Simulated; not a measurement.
# MnPt3: antiphase boundaries

The question, for MnPt3: the energy of an antiphase boundary.

Method: DFT PBE, scalar-relativistic, plane waves, PAW.

1 further run of the same task is left out (set aside as unsound or not needed). Runs told in other sessions of the task aren't counted.

## 1. The system as given

Symmetry: Pm-3m, No. 221, cubic system. Conventional cell: a = 3.927 Å, b = 3.927 Å, c = 3.927 Å, α = 90.00°, β = 90.00°, γ = 90.00°. Mn (site symmetry m-3m) is surrounded by 12 Pt at 2.78 Å. Pt (site symmetry 4/mmm) is surrounded by 4 Mn at 2.78 Å and 8 Pt at 2.78 Å.

Structure file:

```cif
data_structure
_symmetry_space_group_name_H-M 'Pm-3m'
_symmetry_Int_Tables_number 221
_cell_length_a 3.9267
_cell_length_b 3.9267
_cell_length_c 3.9267
_cell_angle_alpha 90.000
_cell_angle_beta 90.000
_cell_angle_gamma 90.000
_cell_volume 60.54
loop_
_atom_site_label
_atom_site_type_symbol
_atom_site_symmetry_multiplicity
_atom_site_Wyckoff_symbol
_atom_site_fract_x
_atom_site_fract_y
_atom_site_fract_z
_atom_site_occupancy
Mn1 Mn 1 a 0.00000 0.00000 0.00000 1
Pt1 Pt 3 c 0.00000 0.50000 0.50000 1
```

This cell was relaxed beforehand with the same method: volume 15.14 Å³/atom, gap on the mesh none (metal), site moments up to 3.8 μB.

## 2. The bulk in the plane's own cell

The same crystal, re-cut so that c stands normal to the (110) plane; its mesh matches that of the cells to come, so errors of the mesh cancel.

Input file input.yaml:

```yaml
crystal:
  lattice:
    - [3.9266814075, 0.0, 0.0]
    - [0.0, 5.5531661015, 0.0]
    - [0.0, 0.0, 5.5531661015]
  atoms:
    - { symbol: Mn, position: [0.0, 0.0, 0.0], spin: 4.18 }
    - { symbol: Mn, position: [0.0, 0.5, 0.5], spin: 4.18 }
    - { symbol: Pt, position: [0.5, 0.25, 0.25], spin: 0.16 }
    - { symbol: Pt, position: [0.5, 0.75, 0.75], spin: 0.16 }
    - { symbol: Pt, position: [0.5, 0.75, 0.25], spin: 0.16 }
    - { symbol: Pt, position: [0.5, 0.25, 0.75], spin: 0.16 }
    - { symbol: Pt, position: [0.0, 0.5, 0.0], spin: 0.16 }
    - { symbol: Pt, position: [0.0, 0.0, 0.5], spin: 0.16 }
basis:
  ecutwfc: 420
kpoints:
  mp_grid: { grid: [10, 6, 6] }
hamiltonian:
  xc: pbe
scf:
  occupations: { method: gaussian, width: 0.1 }
output:
  forces: true
  stress: true
  eigenvalues: true
  populations: true
magnetization:
  spin_polarized: true
```

Started as:

```console
$ dft run input.yaml --threads 4 --pin off --max-ram 11264MiB --backend cpu --events-out ev --progress --plain --runs-dir out
```

The program printed, shortened:

```text
Warning: RAYON_NUM_THREADS=4 ignored (pool sized by the plan → 4); use --threads N
[...]
Pseudopotentials: kind: paw
Pseudopotential: Mn, paw, valence charge 15, recommended cutoff 420 eV (normal), Mn.paw
Pseudopotential: Pt, paw, valence charge 18, recommended cutoff 420 eV (normal), Pt.paw
Functional definition: PBE
[...]
Crystal: 8 atoms, lattice volume = 121.090 Å³
Basis set: ecut = 420 eV, 2393 PW (Γ), exchange–correlation on 54×80×80 points (8 copies of the dense FFT grid, shifted against one another)
Bands: 89, of which v1, the nominal top of the filled ones, is band 69 counted from 1 (68 counted from 0)
Symmetry: 32 space group operations
Space group: Pm-3m (ITA 221), of the structure as read, at distance tolerance 4.9e-5 Å
Magnetic group: BNS 221.92 (UNI 1594), of the structure as read, at distance tolerance 4.9e-5 Å
k-points: 60 of 360
[...]
Starting moments: Σ|m| = 9.32 μB on 8 of 8 sites
[...]
SCF iter   1: F=—  HF=-82940.892709 eV  |F-HF|=—  |Δ(HF+E_count)|=         —  Δρ=7.85e-2 (↑7.06e-2 ↓7.85e-2)  dr2=3.77e1  dr2_m=8.96e-2  M=8.688 μB ∫|m|=8.871 μB  β_m=0.30  ethr=3.10e-3  ⟨swp⟩=5.0  Hψ=32831  notcnv=0  defer=299
[...]
spin=Collinear: Kerker preconditioning applied to the charge; magnetization (m = ρ↑ − ρ↓) channel mixes plain (no charge-response kernel on spin).
[...]
SCF iter  12: F=-82938.542894 eV  HF=-82938.542894 eV  |F-HF|=1.90e-8  |Δ(HF+E_count)|=   1.07e-8  Δρ=2.03e-6 (↑2.03e-6 ↓1.71e-6)  dr2=1.96e-8  dr2_m=1.68e-10  M=8.502 μB ∫|m|=8.988 μB  ethr=4.23e-11  ⟨swp⟩=8.0  Hψ=41101  notcnv=0
[...]
SCF converged after 12 iterations
Magnetization: 8.5019 μB (73.2509 up, 64.7491 down)
Absolute magnetization: 8.9925 μB (∫|ρ↑−ρ↓|, with the PAW one-centre terms)
Spin contamination: 0.4446 ħ² per cell (⟨S²⟩ above its minimum at these occupations)
[...]
Free energy (F): -82938.542894 eV
[...]
E sigma→0 (E₀):  -82938.526683 eV
Entropy (-TS):   -0.032422 eV (-4.053 meV/atom)
Fermi energy:    20.882748 eV
[...]
--- Forces (eV/Å), atoms counted from 1 ---
  atom   1  Mn    -0.00000000     0.00000000     0.00000000
  atom   2  Mn     0.00000000     0.00000000     0.00000000
  atom   3  Pt     0.00000000     0.00000000     0.00000000
  atom   4  Pt     0.00000000     0.00000000     0.00000000
  atom   5  Pt     0.00000000     0.00000000     0.00000000
  atom   6  Pt     0.00000000     0.00000000     0.00000000
  atom   7  Pt     0.00000000    -0.00000000     0.00000000
  atom   8  Pt    -0.00000000    -0.00000000     0.00000000
[...]
--- Stress (GPa, compression-positive) ---
        0.254830       0.000000       0.000000
        0.000000      -0.044961       0.000000
        0.000000       0.000000      -0.044961
  P = ⅓ Tr σ = 0.0550 GPa (0.550 kbar)
--- Band table (eV; the first three rows and the last of 120) ---
[...]
--- Löwdin populations: 8 sites ---
  site symbol       q [e]    m [muB]
     0     Mn     14.4430     3.8953
     1     Mn     14.4430     3.8953
     2     Pt     17.9671     0.1386
     3     Pt     17.9671     0.1386
     4     Pt     17.9671     0.1386
     5     Pt     17.9671     0.1386
     6     Pt     17.9668     0.1451
     7     Pt     17.9668     0.1451
  spilling = 0.009507 (of n_electrons = 138.000000)
```

Run time: 33 s. Hardware: 4 threads of Arm Neoverse V2, shared host; peak memory 1.2 GiB.

## 3. A bulk reference on a matched mesh

The same crystal, re-cut to the cell of the runs to come, so that errors of the mesh cancel.

input.yaml: that of step 2 with these lines changed.

```diff
@@ -12,4 +12,4 @@
     - { symbol: Pt, position: [0.5, 0.25, 0.75], spin: 0.16 }
-    - { symbol: Pt, position: [0.0, 0.5, 0.0], spin: 0.16 }
-    - { symbol: Pt, position: [0.0, 0.0, 0.5], spin: 0.16 }
+    - { symbol: Pt, position: [0.0, 0.5, 0.0], spin: 0.17 }
+    - { symbol: Pt, position: [0.0, 0.0, 0.5], spin: 0.17 }
 basis:
@@ -17,3 +17,3 @@
 kpoints:
-  mp_grid: { grid: [10, 6, 6] }
+  mp_grid: { grid: [16, 9, 12] }
 hamiltonian:
```

Started as:

```console
$ dft run input.yaml --threads 4 --pin off --max-ram 11264MiB --backend cpu --events-out ev --progress --plain --runs-dir out
```

The program printed, shortened:

```text
Warning: crystal.symmetry: narrowed to the stabiliser of the k-point mesh — unitary ops 32 → 16; excluded 16 operations that carry a point of the 16×9×12 mesh (shift [0, 0, 0]) off the mesh (the run samples exactly the mesh kpoints.mp_grid names, as under crystal.symmetry.detect: false, [...]
Warning: RAYON_NUM_THREADS=4 ignored (pool sized by the plan → 4); use --threads N
[...]
[... 4 set-up lines as earlier in the session ...]
[...]
Crystal: 8 atoms, lattice volume = 121.090 Å³
Basis set: ecut = 420 eV, 2393 PW (Γ), exchange–correlation on 54×80×80 points (8 copies of the dense FFT grid, shifted against one another)
Bands: 89, of which v1, the nominal top of the filled ones, is band 69 counted from 1 (68 counted from 0)
Symmetry: 16 space group operations
k-points: 315 of 1728
[...]
Starting moments: Σ|m| = 9.34 μB on 8 of 8 sites
[...]
Fermi energy:    20.871162 eV
[...]
--- Forces (eV/Å), atoms counted from 1 ---
  atom   1  Mn    -0.00000000     0.00000000     0.00000000
  atom   2  Mn    -0.00000000    -0.00000000     0.00000000
  atom   3  Pt     0.00000000     0.00000000     0.00000000
  atom   4  Pt     0.00000000     0.00000000     0.00000000
  atom   5  Pt     0.00000000    -0.00000000     0.00000000
  atom   6  Pt     0.00000000    -0.00000000     0.00000000
  atom   7  Pt    -0.00000000    -0.00000000     0.00000000
  atom   8  Pt     0.00000000    -0.00000000     0.00000000
[...]
--- Stress (GPa, compression-positive) ---
        0.075458       0.000000       0.000000
        0.000000       0.218276       0.000000
        0.000000       0.000000      -0.036748
  P = ⅓ Tr σ = 0.0857 GPa (0.857 kbar)
--- Band table (eV; the first three rows and the last of 630) ---
[...]
--- Löwdin populations: 8 sites ---
  site symbol       q [e]    m [muB]
     0     Mn     14.4450     3.9066
     1     Mn     14.4450     3.9066
     2     Pt     17.9670     0.1460
     3     Pt     17.9670     0.1460
     4     Pt     17.9670     0.1460
     5     Pt     17.9670     0.1460
     6     Pt     17.9675     0.1458
     7     Pt     17.9675     0.1458
  spilling = 0.009470 (of n_electrons = 138.000000)
```

Run time: 2.7 min. Hardware: 4 threads of Arm Neoverse V2, shared host; peak memory 4.1 GiB.

## 4. The (110) antiphase boundary, shift by [0.5, 0.5, 0] of the cube

The upper half of the cell takes the other sublattice, which makes two boundaries. Atoms and height relax; energies count from the bulk on a matched mesh, -10367.3158 eV an atom.

The cell holds 4 Mn, 12 Pt: a = 3.927 Å, b = 5.553 Å, c = 11.106 Å, α = 90.00°, β = 90.00°, γ = 90.00°.

## 5. Relaxation

Input file input.yaml:

```yaml
crystal:
  lattice:
    - [3.9266814075, 0.0, 0.0]
    - [0.0, 5.5531661015, 0.0]
    - [0.0, 0.0, 11.1063322031]
  atoms:
    - { symbol: Mn, position: [0.0, 0.0, 0.0], spin: 4.18 }
    - { symbol: Mn, position: [0.0, 0.5, 0.25], spin: 4.18 }
    - { symbol: Pt, position: [0.5, 0.25, 0.125], spin: 0.16 }
    - { symbol: Pt, position: [0.5, 0.75, 0.375], spin: 0.16 }
    - { symbol: Pt, position: [0.5, 0.75, 0.125], spin: 0.16 }
    - { symbol: Pt, position: [0.5, 0.25, 0.375], spin: 0.16 }
    - { symbol: Pt, position: [0.0, 0.5, 0.0], spin: 0.16 }
    - { symbol: Pt, position: [0.0, 0.0, 0.25], spin: 0.16 }
    - { symbol: Pt, position: [0.0, 1.0, 0.5], spin: 0.16 }
    - { symbol: Pt, position: [0.0, 0.5, 0.75], spin: 0.16 }
    - { symbol: Pt, position: [0.5, 0.25, 0.625], spin: 0.16 }
    - { symbol: Pt, position: [0.5, 0.75, 0.875], spin: 0.16 }
    - { symbol: Pt, position: [0.5, 0.75, 0.625], spin: 0.16 }
    - { symbol: Pt, position: [0.5, 0.25, 0.875], spin: 0.16 }
    - { symbol: Mn, position: [0.0, 0.5, 0.5], spin: 4.18 }
    - { symbol: Mn, position: [0.0, 0.0, 0.75], spin: 4.18 }
basis:
  ecutwfc: 420
kpoints:
  mp_grid: { grid: [10, 6, 3] }
hamiltonian:
  xc: pbe
scf:
  occupations: { method: gaussian, width: 0.1 }
  lower_state_search: "off"
output:
  forces: true
  stress: true
  eigenvalues: true
  populations: true
  write_density: true
  write_potential: true
  elf: true
  volumetric_format: npy
magnetization:
  spin_polarized: true
relax:
  adjacent_minimum: "off"
  f_tol: 0.02
  max_steps: 45
  cell: { fix: [a, b, alpha, beta, gamma], stress_tol: 0.1 }
```

Started as:

```console
$ dft run input.yaml --threads 4 --pin off --max-ram 11264MiB --backend cpu --events-out ev --progress --plain --runs-dir out
```

The program printed, shortened:

```text
Warning: RAYON_NUM_THREADS=4 ignored (pool sized by the plan → 4); use --threads N
[...]
[... 4 set-up lines as earlier in the session ...]
[...]
Crystal: 16 atoms, lattice volume = 242.179 Å³
Basis set: ecut = 420 eV, 4747 PW (Γ), exchange–correlation on 54×80×150 points (8 copies of the dense FFT grid, shifted against one another)
Bands: 177, of which v1, the nominal top of the filled ones, is band 138 counted from 1 (137 counted from 0)
[... 1 set-up line as earlier in the session ...]
Space group: Cmmm (ITA 65), of the structure as read, at distance tolerance 6.2e-5 Å
Magnetic group: BNS 65.481 (UNI 579), of the structure as read, at distance tolerance 6.2e-5 Å
k-points: 48 of 180
[...]
Starting moments: Σ|m| = 18.64 μB on 16 of 16 sites
[...]
spin=Collinear: Kerker preconditioning applied to the charge; magnetization (m = ρ↑ − ρ↓) channel mixes plain (no charge-response kernel on spin).
[...]
spin-set hold released at iteration 8 (site moments contracting): the magnetisation degrees of freedom join the quasi-Newton model from the next iteration; the mixer history was flushed
[...]
relax step   1: F+E_penalty+E_count = -165876.15766051 eV  Δ(F+E_penalty+E_count) = +0.000e0 eV  max|allowed force component| = 7.755e-1 eV/Å  Δτ_max = 0.0000 Å  P = +0.999 GPa  Ω = 242.179 Å³  fix = [a, b, alpha, beta, gamma]  reactions: a +0.257, b +0.561 GPa  (18 SCF iters, dr2 [...]
Starting moments: Σ|m| = 18.64 μB on 16 of 16 sites; this step starts from the density that it was given
[...]
spin=Collinear: Kerker preconditioning applied to the charge; magnetization (m = ρ↑ − ρ↓) channel mixes plain (no charge-response kernel on spin).
[...]
SCF iter   7: F=—  HF=-165876.183875 eV  |F-HF|=—  |Δ(HF+E_count)|=   1.03e-5  Δρ=2.49e-5 (↑2.46e-5 ↓2.49e-5)  dr2=1.14e-5  dr2_m=8.23e-8  M=16.238 μB ∫|m|=17.161 μB  β_m=0.79  ethr=3.71e-8  ⟨swp⟩=1.9  Hψ=19752  notcnv=0
```

(Continued in part 2 of 2.)
